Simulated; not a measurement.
**In2GaAs3: tests of the settings**

Aim, for In2GaAs3: relax the cell with several choices of functional.

Computed with an electronic-structure code (DFT PBEsol, scalar-relativistic, plane waves, PAW for the base; runs at other levels say so in their headings and inputs, unless a step's input says otherwise).

1 further run of the same task is left out (set aside as unsound or not needed). Runs told in other sessions of the task aren't counted.

### 1 The structure to begin with

The structure is tetragonal, space group I-4m2 (No. 119). Conventional cell: a = 4.280 Å, b = 4.280 Å, c = 18.120 Å, α = 90.00°, β = 90.00°, γ = 90.00°. In (site symmetry 2mm) has 4 As at 2.66 to 2.67 Å in its first shell of neighbours. Around Ga (site symmetry -4m2) lie 4 As at 2.54 Å. Around As (site symmetry -4m2) lie 4 In at 2.66 Å. As (site symmetry 2mm) has 2 Ga at 2.54 Å and 2 In at 2.67 Å in its first shell of neighbours.

Coordinates:

```
CELL_PARAMETERS angstrom
-2.14018 2.14018 9.06006
2.14018 -2.14018 9.06006
2.14018 2.14018 -9.06006
ATOMIC_POSITIONS crystal
In 0.33676 0.33676 0.00000
In 0.66324 0.66324 0.00000
Ga 0.00000 0.00000 0.00000
As 0.25000 0.75000 0.50000
As 0.57547 0.07548 0.50000
As 0.92453 0.42452 0.50000
```

Source of the structure: the Materials Project (structure only). It is taken as it stands there.

### 2 The base input

Contents of input.yaml:

```yaml
crystal:
  lattice:
    - [-2.140184, 2.140184, 9.060064]
    - [2.140184, -2.140184, 9.060064]
    - [2.140184, 2.140184, -9.060064]
  atoms:
    - { symbol: In, position: [0.336756, 0.336756, 0.0] }
    - { symbol: In, position: [0.663244, 0.663244, 0.0] }
    - { symbol: Ga, position: [0.0, 0.0, 0.0] }
    - { symbol: As, position: [0.25, 0.75, 0.5] }
    - { symbol: As, position: [0.575475, 0.075475, 0.5] }
    - { symbol: As, position: [0.924525, 0.424525, 0.5] }
basis:
  ecutwfc: 420
kpoints:
  mp_grid: { grid: [12, 12, 12] }
hamiltonian:
  xc: pbesol
scf:
  occupations: { method: gaussian, width: 0.1 }
output:
  forces: true
  stress: true
  eigenvalues: true
  populations: true
  write_density: true
  write_potential: true
  elf: true
  volumetric_format: npy
```


### 3 Relaxation, functional: LDA

Contents of input.yaml:

```yaml
crystal:
  lattice:
    - [-2.140184, 2.140184, 9.060064]
    - [2.140184, -2.140184, 9.060064]
    - [2.140184, 2.140184, -9.060064]
  atoms:
    - { symbol: In, position: [0.336756, 0.336756, 0.0] }
    - { symbol: In, position: [0.663244, 0.663244, 0.0] }
    - { symbol: Ga, position: [0.0, 0.0, 0.0] }
    - { symbol: As, position: [0.25, 0.75, 0.5] }
    - { symbol: As, position: [0.575475, 0.075475, 0.5] }
    - { symbol: As, position: [0.924525, 0.424525, 0.5] }
basis:
  ecutwfc: 420
kpoints:
  mp_grid: { grid: [12, 12, 12] }
hamiltonian:
  xc: lda
scf:
  occupations: { method: gaussian, width: 0.1 }
output:
  forces: true
  stress: true
  eigenvalues: true
relax:
  adjacent_minimum: "off"
  f_tol: 0.01
  max_steps: 60
  cell: { stress_tol: 0.05 }
```

Launch:

```sh
> dft run input.yaml --threads 1 --pin off --max-ram 2560MiB --backend cpu --events-out ev --progress --plain --runs-dir out
```

### 4 Relaxing with functional PBEsol

Edit input.yaml of step 3 so:

```diff
@@ -17,3 +17,3 @@
 hamiltonian:
-  xc: lda
+  xc: pbesol
 scf:
```

### 5 Relaxation, functional: PBE

Edit input.yaml of step 4 so:

```diff
@@ -17,3 +17,3 @@
 hamiltonian:
-  xc: pbesol
+  xc: pbe
 scf:
```

(Steps that only read results are left out.)

What results come out of these runs, taken together? Wanted: relaxed volume by functional.

As calculated:

```
                              quantity                                  value
relaxed volume by functional (Å³/atom)  LDA: 25.50; PBEsol: 26.29; PBE: 27.57
```

**Reading.** The relaxed volumes span 8.1 %, from LDA (smallest) to PBE (largest).

Wall times with 6 atoms in the input, where recorded: PBEsol single point, 3.6 min; PBE cell relaxation, 6.4 min; LDA cell relaxation, 10 min; PBEsol cell relaxation, 12 min. They ran on one thread of Arm Neoverse V1 or Intel Xeon Platinum 8488C (Sapphire Rapids). The times give a sense of scale, and aren't a controlled comparison. The hosts were shared, and the program was a development build.
